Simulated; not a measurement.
# BAs: under pressure

Aim: for BAs, find the equilibrium cell, relax to small forces and stress and put it under pressure.

Method: DFT LDA, scalar-relativistic, plane waves, PAW.

**Experimental background.**

From “Thermal expansion coefficients of high thermal conducting BAs and BP materials”, 2019, arxiv:1906.04101, for a powder of BAs at 299.8 K: lattice constant a 4.77659 ± 0.000477 Å.

How close the calculation comes is told below.

## (1) The structure to begin with

It takes space group F-43m (No. 216, cubic). The conventional cell has a = 4.777 Å, b = 4.777 Å, c = 4.777 Å, α = 90.00°, β = 90.00°, γ = 90.00°. B (site symmetry -43m) is surrounded by 4 As at 2.07 Å. As (site symmetry -43m) has 4 B at 2.07 Å as nearest neighbours.

Coordinates:

```cif
data_structure
_symmetry_space_group_name_H-M 'F-43m'
_symmetry_Int_Tables_number 216
_cell_length_a 4.7770
_cell_length_b 4.7770
_cell_length_c 4.7770
_cell_angle_alpha 90.000
_cell_angle_beta 90.000
_cell_angle_gamma 90.000
_cell_volume 109.01
loop_
_atom_site_label
_atom_site_type_symbol
_atom_site_symmetry_multiplicity
_atom_site_Wyckoff_symbol
_atom_site_fract_x
_atom_site_fract_y
_atom_site_fract_z
_atom_site_occupancy
B1 B 4 a 0.00000 0.00000 0.00000 1
As1 As 4 c 0.25000 0.25000 0.25000 1
```

Source of the structure: the Crystallography Open Database.

## (2) Quick check of gap, pressure and forces

Input file input.yaml:

```yaml
crystal:
  lattice:
    - [0.0, 2.3885, 2.3885]
    - [2.3885, 0.0, 2.3885]
    - [2.3885, 2.3885, 0.0]
  atoms:
    - { symbol: B, position: [0.0, 0.0, 0.0] }
    - { symbol: As, position: [0.75, 0.75, 0.75] }
basis:
  ecutwfc: 420
kpoints:
  mp_grid: { grid: [6, 6, 6] }
hamiltonian:
  xc: lda
scf:
  occupations: { method: gaussian, width: 0.1 }
output:
  forces: true
  stress: true
  eigenvalues: true
```

Command:

```console
$ dft run input.yaml --threads 1 --pin off --max-ram 3072MiB --backend cpu --events-out ev --progress --plain --runs-dir out
```

What it wrote, cut to the lines that bear on the results:

```text
[...]
SCF converged after 6 iterations
Free energy (F): -4923.500317 eV
[...]
E sigma→0 (E₀):  -4923.500317 eV
Fermi energy:    11.457807 eV
[...]
--- Forces (eV/Å), atoms counted from 1 ---
  atom   1  B     -0.00000000     0.00000000    -0.00000000
  atom   2  As    -0.00000000     0.00000000     0.00000000
[...]
--- Stress (GPa, compression-positive) ---
       -3.895577      -0.000000       0.000000
       -0.000000      -3.895577       0.000000
       -0.000000       0.000000      -3.895577
  P = ⅓ Tr σ = -3.8956 GPa (-38.956 kbar)
--- Band table (eV; the first three rows and the last of 16) ---
  k-point 0: bands = ["-25.0547", "-25.0547", "-25.0547", "-25.0318", "-25.0318", "-4.5470", "10.8467", "10.8467", "10.8467", "14.0971", "14.0971", "14.0971", "15.4934"]
[...]
```

Run time: 1.2 s. Hardware: 1 thread of Intel Xeon Platinum 8488C (Sapphire Rapids), shared host; peak memory 0.32 GiB.

Read-out: pressure -3.9 GPa, largest force 0.00 eV/Å, gap on this mesh 1.23 eV. By this gap the next run takes a mesh of 10×10×10 and a smearing of 0.02 eV.

## (3) The relaxation

input.yaml, as its differences from that of step 2:

```diff
@@ -11,3 +11,3 @@
 kpoints:
-  mp_grid: { grid: [6, 6, 6] }
+  mp_grid: { grid: [10, 10, 10] }
 hamiltonian:
@@ -15,3 +15,3 @@
 scf:
-  occupations: { method: gaussian, width: 0.1 }
+  occupations: { method: gaussian, width: 0.02 }
 output:
@@ -20 +20,10 @@
   eigenvalues: true
+  write_density: true
+  write_potential: true
+  elf: true
+  volumetric_format: npy
+relax:
+  adjacent_minimum: "off"
+  f_tol: 0.005
+  max_steps: 80
+  cell: { stress_tol: 0.05 }
```

Command:

```console
$ dft run input.yaml --threads 1 --pin off --max-ram 3072MiB --backend cpu --events-out ev --progress --plain --runs-dir out
```

What it wrote:

```text
Warning: RAYON_NUM_THREADS=1 ignored (pool sized by the plan → 1); use --threads N
Engine: dft, x86_64-unknown-linux-gnu
Pseudopotentials: kind: paw
Pseudopotential: B, paw, valence charge 3, recommended cutoff 420 eV (normal), B.paw
Pseudopotential: As, paw, valence charge 15, recommended cutoff 420 eV (normal), As.paw
Functional definition: SPW92
  exchange = slater_x
  correlation = pw_c
Crystal: 2 atoms, lattice volume = 27.252 Å³
Basis set: ecut = 420 eV, 531 PW (Γ)
Bands: 13, of which v1, the nominal top of the filled ones, is band 9 counted from 1 (8 counted from 0)
Symmetry: 24 space group operations
Space group: F-43m (ITA 216), of the structure as read, at distance tolerance 3.0e-5 Å
k-points: 47 of 1000 (time reversal used)
Non-local potential: B, projectors of the file, l = 0: 2, l = 1: 2, l = 2: 1
Non-local potential: As, projectors of the file, l = 0: 2, l = 1: 2, l = 2: 3, l = 3: 1
PAW form: soft (Blöchl's): semilocal exchange-correlation on the pseudo side does not see the compensation charge
PAW frozen core: B, regenerated for the run's functional, and the local potential with it (the file was generated under x = pbe(κ = 0.804, μ = 0.2195149727645171), c = pbe(β = 0.06672455060314922))
PAW frozen core: As, regenerated for the run's functional, and the local potential with it (the file was generated under x = pbe(κ = 0.804, μ = 0.2195149727645171), c = pbe(β = 0.06672455060314922))
PAW one-centre angular grid: B, 110 points (default); XC on 64 Gauss nodes
PAW one-centre angular grid: As, 590 points (default); XC on 64 Gauss nodes
Initial density: superposition of atomic densities (neutral atoms: chi_scale 0, normalization atom), corrected by the library's trained network
Initial wavefunctions: pseudopotential atomic-orbital guess
Functional: x = slater, c = lda
SCF iter   1: F=—  HF=-4923.523861 eV  |F-HF|=—  |Δ(HF+E_count)|=         —  Δρ=7.15e-3  dr2=1.40e-2  ethr=1.77e-3  ⟨swp⟩=6.0  Hψ=3360  notcnv=0
preconditioner: auto → none  [insulator: Δε(μ)=1.124 eV  Ē_g=12.349 eV  σ=0.020 eV  W_gap=1.00  n_scr=8 (ndim 8)  ℏωp=20.1 eV  f_vac=0.001  D(μ)=0.00/eV (n_scr^D=0)  ε∞_Penn≈3.7]
SCF iter   2: F=—  HF=-4923.519535 eV  |F-HF|=—  |Δ(HF+E_count)|=   4.33e-3  Δρ=2.14e-3  dr2=7.25e-4  ethr=7.78e-5  ⟨swp⟩=2.0  Hψ=1202  notcnv=0
SCF iter   3: F=—  HF=-4923.519222 eV  |F-HF|=—  |Δ(HF+E_count)|=   3.13e-4  Δρ=1.04e-3  dr2=1.23e-4  ethr=4.03e-6  ⟨swp⟩=2.0  Hψ=1221  notcnv=0
SCF iter   4: F=—  HF=-4923.519200 eV  |F-HF|=—  |Δ(HF+E_count)|=   2.21e-5  Δρ=3.70e-4  dr2=1.44e-5  ethr=6.85e-7  ⟨swp⟩=1.0  Hψ=611  notcnv=0
SCF iter   5: F=—  HF=-4923.519197 eV  |F-HF|=—  |Δ(HF+E_count)|=   3.06e-6  Δρ=6.17e-5  dr2=4.29e-7  ethr=7.98e-8  ⟨swp⟩=2.1  Hψ=981  notcnv=0
SCF iter   6: F=-4923.519197 eV  HF=-4923.519197 eV  |F-HF|=8.37e-11  |Δ(HF+E_count)|=   1.45e-8  Δρ=4.74e-6  dr2=2.15e-9  ethr=5.56e-10  ⟨swp⟩=7.2  Hψ=3002  notcnv=0
SCF 1 converged in 6 iterations: F = -4923.519197 eV  dr2 = 2.15e-9
relax step   1: F+E_penalty+E_count = -4923.51919678 eV  Δ(F+E_penalty+E_count) = +0.000e0 eV  max|allowed force component| = 3.331e-16 eV/Å  Δτ_max = 0.0000 Å  P = -3.928 GPa  Ω = 27.252 Å³  (6 SCF iters, dr2 threshold 1.00e-7 eV, accepted)
Crystal: 2 atoms, lattice volume = 26.695 Å³
Initial density: handed on by an earlier stage of this run
Initial wavefunctions: those handed on with the density
iter 1 solved again at ethr=2.29e-5 eV; its pass at ethr=3.10e-3 eV (dr2=4.11e-3 eV) is discarded
SCF iter   1: F=—  HF=-4923.529830 eV  |F-HF|=—  |Δ(HF+E_count)|=         —  Δρ=3.24e-3  dr2=4.08e-3  ethr=2.29e-5  ⟨swp⟩=1.0  Hψ=3722  notcnv=0
preconditioner: auto → none  [insulator: Δε(μ)=1.137 eV  Ē_g=12.506 eV  σ=0.020 eV  W_gap=1.00  n_scr=8 (ndim 8)  ℏωp=20.3 eV  f_vac=0.000  D(μ)=0.00/eV (n_scr^D=0)  ε∞_Penn≈3.6]
SCF iter   2: F=—  HF=-4923.528473 eV  |F-HF|=—  |Δ(HF+E_count)|=   1.36e-3  Δρ=7.71e-4  dr2=1.91e-4  ethr=2.27e-5  ⟨swp⟩=2.0  Hψ=950  notcnv=0
SCF iter   3: F=—  HF=-4923.528411 eV  |F-HF|=—  |Δ(HF+E_count)|=   6.23e-5  Δρ=2.69e-4  dr2=2.03e-5  ethr=1.06e-6  ⟨swp⟩=2.1  Hψ=836  notcnv=0
SCF iter   4: F=—  HF=-4923.528406 eV  |F-HF|=—  |Δ(HF+E_count)|=   4.66e-6  Δρ=9.48e-5  dr2=2.70e-6  ethr=1.13e-7  ⟨swp⟩=2.0  Hψ=1030  notcnv=0
SCF iter   5: F=-4923.528406 eV  HF=-4923.528406 eV  |F-HF|=4.89e-9  |Δ(HF+E_count)|=   7.72e-7  Δρ=2.19e-5  dr2=1.01e-7  ethr=1.11e-9  ⟨swp⟩=5.5  Hψ=3397  notcnv=0
SCF 2 converged in 5 iterations: F = -4923.528406 eV  dr2 = 1.01e-7
relax step   2: F+E_penalty+E_count = -4923.52840562 eV  Δ(F+E_penalty+E_count) = -9.209e-3 eV  max|allowed force component| = 5.154e-17 eV/Å  Δτ_max = 0.0000 Å  P = -1.089 GPa  Ω = 26.695 Å³  energy of the carried Pulay correction = +3.951e-4 eV  (5 SCF iters, dr2 threshold 2.00e-7 eV, accepted)
Crystal: 2 atoms, lattice volume = 26.487 Å³
iter 1 solved again at ethr=3.42e-6 eV; its pass at ethr=3.10e-3 eV (dr2=6.15e-4 eV) is discarded
SCF iter   1: F=—  HF=-4923.529447 eV  |F-HF|=—  |Δ(HF+E_count)|=         —  Δρ=1.26e-3  dr2=6.11e-4  ethr=3.42e-6  ⟨swp⟩=1.0  Hψ=3562  notcnv=0
preconditioner: auto → none  [insulator: Δε(μ)=1.115 eV  Ē_g=12.568 eV  σ=0.020 eV  W_gap=1.00  n_scr=8 (ndim 8)  ℏωp=20.4 eV  f_vac=0.000  D(μ)=0.00/eV (n_scr^D=0)  ε∞_Penn≈3.6]
SCF iter   2: F=—  HF=-4923.529243 eV  |F-HF|=—  |Δ(HF+E_count)|=   2.03e-4  Δρ=3.00e-4  dr2=2.82e-5  ethr=3.39e-6  ⟨swp⟩=2.0  Hψ=944  notcnv=0
SCF iter   3: F=—  HF=-4923.529234 eV  |F-HF|=—  |Δ(HF+E_count)|=   9.12e-6  Δρ=1.07e-4  dr2=3.11e-6  ethr=1.56e-7  ⟨swp⟩=2.1  Hψ=831  notcnv=0
SCF iter   4: F=—  HF=-4923.529234 eV  |F-HF|=—  |Δ(HF+E_count)|=   6.17e-7  Δρ=4.06e-5  dr2=4.96e-7  ethr=1.73e-8  ⟨swp⟩=2.0  Hψ=1026  notcnv=0
SCF iter   5: F=-4923.529234 eV  HF=-4923.529234 eV  |F-HF|=2.64e-9  |Δ(HF+E_count)|=   1.42e-7  Δρ=9.73e-6  dr2=2.15e-8  ethr=1.11e-9  ⟨swp⟩=7.0  Hψ=3129  notcnv=0
SCF 3 converged in 5 iterations: F = -4923.529234 eV  dr2 = 2.15e-8
relax step   3: F+E_penalty+E_count = -4923.52923357 eV  Δ(F+E_penalty+E_count) = -8.280e-4 eV  max|allowed force component| = 7.091e-17 eV/Å  Δτ_max = 0.0000 Å  P = +0.049 GPa  Ω = 26.487 Å³  energy of the carried Pulay correction = +5.446e-4 eV  (5 SCF iters, dr2 threshold 2.00e-7 eV, accepted)
Initial wavefunctions: pseudopotential atomic-orbital guess (no wavefunctions were taken with the density)
iter 1 solved again at ethr=5.85e-8 eV; its pass at ethr=3.10e-3 eV (dr2=1.05e-5 eV) is discarded
SCF iter   1: F=—  HF=-4923.528728 eV  |F-HF|=—  |Δ(HF+E_count)|=         —  Δρ=5.10e-5  dr2=1.06e-7  ethr=5.85e-8  ⟨swp⟩=3.0  Hψ=4964  notcnv=0
preconditioner: auto → none  [insulator: Δε(μ)=1.105 eV  Ē_g=12.568 eV  σ=0.020 eV  W_gap=1.00  n_scr=8 (ndim 8)  ℏωp=20.4 eV  f_vac=0.000  D(μ)=0.00/eV (n_scr^D=0)  ε∞_Penn≈3.6]
SCF iter   2: F=—  HF=-4923.528728 eV  |F-HF|=—  |Δ(HF+E_count)|=   2.14e-7  Δρ=2.72e-5  dr2=4.16e-8  ethr=5.90e-10  ⟨swp⟩=2.0  Hψ=990  notcnv=0
SCF iter   3: F=—  HF=-4923.528728 eV  |F-HF|=—  |Δ(HF+E_count)|=   2.43e-8  Δρ=9.03e-6  dr2=5.29e-9  ethr=2.31e-10  ⟨swp⟩=2.1  Hψ=778  notcnv=0
SCF iter   4: F=—  HF=-4923.528728 eV  |F-HF|=—  |Δ(HF+E_count)|=   2.11e-9  Δρ=1.79e-6  dr2=3.07e-10  ethr=2.94e-11  ⟨swp⟩=3.0  Hψ=1038  notcnv=0
SCF iter   5: F=-4923.528728 eV  HF=-4923.528728 eV  |F-HF|=9.09e-13  |Δ(HF+E_count)|=  8.28e-11  Δρ=2.53e-7  dr2=4.18e-12  ethr=1.00e-12  ⟨swp⟩=4.0  Hψ=2512  notcnv=0
SCF 4 converged in 5 iterations: F = -4923.528728 eV  dr2 = 4.18e-12
relax step   4: F+E_penalty+E_count = -4923.52872816 eV  Δ(F+E_penalty+E_count) = +5.054e-4 eV  max|allowed force component| = 8.760e-17 eV/Å  Δτ_max = 0.0000 Å  P = +0.030 GPa  Ω = 26.487 Å³  stress off target by 2.97e-2 GPa  SCF on the basis re-selected at this cell (its energy is not comparable with the rows above)  (5 SCF iters)
basis re-selected at this cell: Δ(F+E_penalty+E_count) = +5.054e-4 eV, ΔP = -0.020 GPa vs the last step (what re-selecting the basis moved, of the pressure what is left beyond the Pulay correction that the steps carried, after the strain that the cell walked since its last selection, with what the two solves' SCF thresholds leave and, on support functions, any second-order correction that the steps lacked; it is no measure of the basis error at this ecutwfc). This SCF's stress stands 2.97e-2 GPa from its target on what of the cell is left free (relax.cell.stress_tol is 5.00e-2 GPa) and its largest allowed force component is 8.76e-17 eV/Å (relax.f_tol is 5.00e-3 eV/Å): within both
SCF converged after 5 iterations
Free energy (F): -4923.528728 eV
Harris-Foulkes:  -4923.528728 eV  (|F-HF|=9.09e-13)
Internal energy: -4923.528728 eV  (E = F + TS)
E sigma→0 (E₀):  -4923.528728 eV
Fermi energy:    11.851181 eV
--- Per-component energies (eV) ---
  E_band       = -209.333057
  E_kinetic    = 153.880520
  E_local      = -1677.972259  (includes V_loc(G=0)·N_el)
  E_nonlocal   = -651.911010
  E_hartree    = 932.002190
  E_xc         = -111.544826
  E_vxc        = -118.516531  (∫ρ·V_xc dr)
  E_paw        = -1827.864061  (= ΣΔE_a)
  E_vpaw       = 221.181894  (= ΣTr[D̂ρ^β])
  E_aug_tail   = 0.000006  (compensation charges beyond the density's cutoff)
  E_ewald      = -1742.240353
  E_core_change = 2.121064  (= ΣΔE_core)
  E_smearing   = -0.000000  (= −TS)
  E_closure    = 0.000000  (closes the sum)
  Σ components = -4923.528728   (vs F -4923.528728, Δ=0.00e0)
--- Forces (eV/Å), atoms counted from 1 ---
  atom   1  B     -0.00000000     0.00000000     0.00000000
  atom   2  As     0.00000000     0.00000000     0.00000000
  max |Σ_I F_I| component: 1.58e-16 eV/Å
--- Stress (GPa, compression-positive) ---
        0.029666       0.000000       0.000000
        0.000000       0.029666       0.000000
        0.000000       0.000000       0.029666
  P = ⅓ Tr σ = 0.0297 GPa (0.297 kbar)
--- Band table (eV; the first three rows and the last of 47) ---
  k-point 0: bands = ["-24.6421", "-24.6421", "-24.6421", "-24.6166", "-24.6166", "-4.3532", "11.2991", "11.2991", "11.2991", "14.5892", "14.5892", "14.5892", "16.3118"]
  k-point 1: bands = ["-24.6417", "-24.6412", "-24.6412", "-24.6166", "-24.6166", "-4.1853", "9.8920", "10.9883", "10.9883", "14.7773", "14.9973", "14.9973", "17.1273"]
  k-point 2: bands = ["-24.6408", "-24.6392", "-24.6392", "-24.6163", "-24.6163", "-3.6897", "7.4886", "10.3994", "10.3994", "14.6122", "15.7279", "15.7279", "18.6500"]
  k-point 46: bands = ["-24.6402", "-24.6320", "-24.6246", "-24.6202", "-24.6128", "0.0664", "3.1796", "5.7673", "6.0248", "15.8131", "16.1591", "19.2774", "19.2799"]
--- Relaxed structure (3 steps of the walk, 3 accepted, 1 SCFs on fresh bases) ---
  F+E_penalty+E_count = -4923.52872816 eV   max|allowed force component| = 8.760e-17 eV/Å   (the final SCF, on the basis selected at the relaxed cell)
  cell:  # Å, volume = 26.4871 Å³
    - [2.573162876612273e-33, 2.3659270507165058, 2.3659270507165058]
    - [2.3659270507165058, 5.3501406345403696e-33, 2.3659270507165058]
    - [2.3659270507165058, 2.3659270507165058, 3.566760423026913e-33]
  atoms:
    - { symbol: B, position: [7.120521554472293e-34, -9.006168371315738e-34, -4.970296231033889e-34] }
    - { symbol: As, position: [0.7499999999999999, 0.7499999999999999, 0.7499999999999999] }
```

Run time: 7.6 s. Hardware: 1 thread of Intel Xeon Platinum 8488C (Sapphire Rapids), shared host; peak memory 0.37 GiB.

Relaxation path:

| step | E - E(step 1) (eV/cell) | largest force component (eV/Å) | pressure (GPa) | volume (Å³) |
| --- | --- | --- | --- | --- |
| 1 | 0.0000 | 0.0000 | -3.93 | 27.25 |
| 2 | -0.0092 | 0.0000 | -1.09 | 26.69 |
| 3 | -0.0100 | 0.0000 | 0.05 | 26.49 |
| 4 | -0.0095 | 0.0000 | 0.03 | 26.49 |

Step 1 is the start. Step 4 repeats the geometry before it on a plane-wave basis chosen anew for that cell, so its energy need not be comparable with the rows above.

Lengths and angles in the start's conventional setting:

|  | before | after | change |
| --- | --- | --- | --- |
| a (Å) | 4.777 | 4.732 | -0.9 % |
| b (Å) | 4.777 | 4.732 | -0.9 % |
| c (Å) | 4.777 | 4.732 | -0.9 % |
| volume (Å³/atom) | 13.63 | 13.24 | -2.8 % |
| shortest distance (Å) | 2.069 | 2.049 | -0.9 % |
| space group (0.01 Å) | F-43m | F-43m | same |

The run keeps the 24 symmetry operations of the start, so it could not have lowered the symmetry.

Axes a, b and c in the maps are those of this run's conventional cell (a, b, c = 4.732, 4.732, 4.732 Å).

Density in a lattice plane of the grid's cell (edges 4.73 and 4.73 Å, at 0.000 of the third edge), which holds B.

Ten even steps from ' ' (0.04 e/Å³) to '@' (0.69 e/Å³):
```
**%%@@%%**==--....              ....--==**%%@@%%
@@@@@@##**==--::..              ..::--==**##@@@@
######**++==--::......      ......::--==++**####
============----::::..........::::----==========
::::------------------::::::------------------::
......::::----======================----::::....
    ......::--==++**##########**++==--::......  
        ..::--==**##@@@@@@@@@@##**==--::..      
        ....--==**%%@@%%**%%@@%%**==--....      
        ....::==**@@@@++::++@@@@**==::....      
        ....--==**%%@@%%**%%@@%%**==--....      
        ..::--==**##@@@@@@@@@@##**==--::..      
    ......::--==++**##########**++==--::......  
......::::----======================----::::....
::::------------------::::::------------------::
============----::::..........::::----==========
######**++==--::......      ......::--==++**####
@@@@@@##**==--::..              ..::--==**##@@@@
**%%@@%%**==--....              ....--==**%%@@%%
::++@@@@**==::....              ....::==**@@@@++
```
Columns run along the first of these edges and rows up along the second, over one cell in 24 and 20 even steps from the bottom left corner. Atoms in the plane (fractional): B at (0.00, 0.00), B at (0.50, 0.50).

ELF in the same plane.

Ten even steps from ' ' (0.00) to '@' (0.73):
```
  ..==%%%%%%**--::..          ..::--**%%%%%%==..
==++##@@@@%%**==--....      ....--==**%%@@@@##++
##%%@@@@@@%%##++==--::......::--==++##%%@@@@@@%%
##%%%%@@%%##****++====------====++****##%%@@%%%%
++****##**********##****++****##**********##****
----====++****##%%@@%%%%##%%%%@@%%##****++====--
....::--==++##%%@@@@@@%%##%%@@@@@@%%##++==--::..
    ....--==**%%@@@@##++==++##@@@@%%**==--....  
      ..::--**%%%%%%==..  ..==%%%%%%**--::..    
        ..--++##%%**::      ::**%%##++--..      
      ..::--**%%%%%%==..  ..==%%%%%%**--::..    
    ....--==**%%@@@@##++==++##@@@@%%**==--....  
....::--==++##%%@@@@@@%%##%%@@@@@@%%##++==--::..
----====++****##%%@@%%%%##%%%%@@%%##****++====--
++****##**********##****++****##**********##****
##%%%%@@%%##****++====------====++****##%%@@%%%%
##%%@@@@@@%%##++==--::......::--==++##%%@@@@@@%%
==++##@@@@%%**==--....      ....--==**%%@@@@##++
  ..==%%%%%%**--::..          ..::--**%%%%%%==..
    ::**%%##++--..              ..--++##%%**::  
```
Columns run along the first of these edges and rows up along the second, over one cell in 24 and 20 even steps from the bottom left corner. Atoms in the plane (fractional): B at (0.00, 0.00), B at (0.50, 0.50).

Both are smooth fields of the valence electrons: close to the nuclei they are not physical.

The highest ELF values outside the cores: 0.89 on the B–As line, 0.8 Å from B.

## (4) A stricter relaxation

Response functions are second derivatives at a minimum, so forces and stress are first brought close to zero on the mesh and occupations that the response runs use.

Input file input.yaml:

```yaml
crystal:
  lattice:
    - [0.0, 2.3659270507, 2.3659270507]
    - [2.3659270507, 0.0, 2.3659270507]
    - [2.3659270507, 2.3659270507, 0.0]
  atoms:
    - { symbol: B, position: [0.0, 0.0, 0.0] }
    - { symbol: As, position: [0.75, 0.75, 0.75] }
basis:
  ecutwfc: 420
kpoints:
  mp_grid: { grid: [10, 10, 10] }
hamiltonian:
  xc: lda
scf:
  occupations: { method: fixed }
output:
  forces: true
  stress: true
  eigenvalues: true
relax:
  adjacent_minimum: "off"
  f_tol: 0.001
  max_steps: 60
  cell: { stress_tol: 0.01 }
```

Command:

```console
$ dft run input.yaml --threads 1 --pin off --max-ram 3072MiB --backend cpu --events-out ev --progress --plain --runs-dir out
```

What it wrote, cut to the lines that bear on the results:

```text
Warning: RAYON_NUM_THREADS=1 ignored (pool sized by the plan → 1); use --threads N
[...]
[... 4 set-up lines as earlier in the session ...]
[...]
Crystal: 2 atoms, lattice volume = 26.487 Å³
Basis set: ecut = 420 eV, 531 PW (Γ)
[...]
  cell:  # Å, volume = 26.4909 Å³
    - [-4.633603942414427e-34, 2.3660397161924855, 2.3660397161924855]
    - [2.3660397161924855, 2.1862330628642642e-33, 2.3660397161924855]
    - [2.3660397161924855, 2.3660397161924855, 3.872482745000649e-33]
  atoms:
    - { symbol: B, position: [6.563097612002838e-34, -7.139700502979831e-34, -5.8847412696769636e-34] }
    - { symbol: As, position: [0.7499999999999999, 0.7499999999999999, 0.7499999999999999] }
```

Wall time 5.5 s (1 thread of Intel Xeon Platinum 8488C (Sapphire Rapids), shared host); peak memory 0.36 GiB.

The steps of the relaxation:

| step | energy from step 1 (eV/cell) | largest force component (eV/Å) | pressure (GPa) | volume (Å³) |
| --- | --- | --- | --- | --- |
| 1 | 0.0000 | 0.0000 | 0.03 | 26.49 |
| 2 | 0.0000 | 0.0000 | 0.01 | 26.49 |
| 3 | 0.0000 | 0.0000 | 0.01 | 26.49 |

Step 1 is the start. Step 3 repeats the geometry before it on a plane-wave basis chosen anew for that cell, so its energy need not be comparable with the rows above.

Lengths and angles in the start's conventional setting:

|  | before | after | change |
| --- | --- | --- | --- |
| a (Å) | 4.732 | 4.732 | 0.0 % |
| b (Å) | 4.732 | 4.732 | 0.0 % |
| c (Å) | 4.732 | 4.732 | 0.0 % |
| volume (Å³/atom) | 13.24 | 13.25 | 0.0 % |
| shortest distance (Å) | 2.049 | 2.049 | 0.0 % |
| space group (0.01 Å) | F-43m | F-43m | same |

Forces and stress were held to the start's 24 operations: a distortion of lower symmetry was not tested.

[end of part 1 of 4]
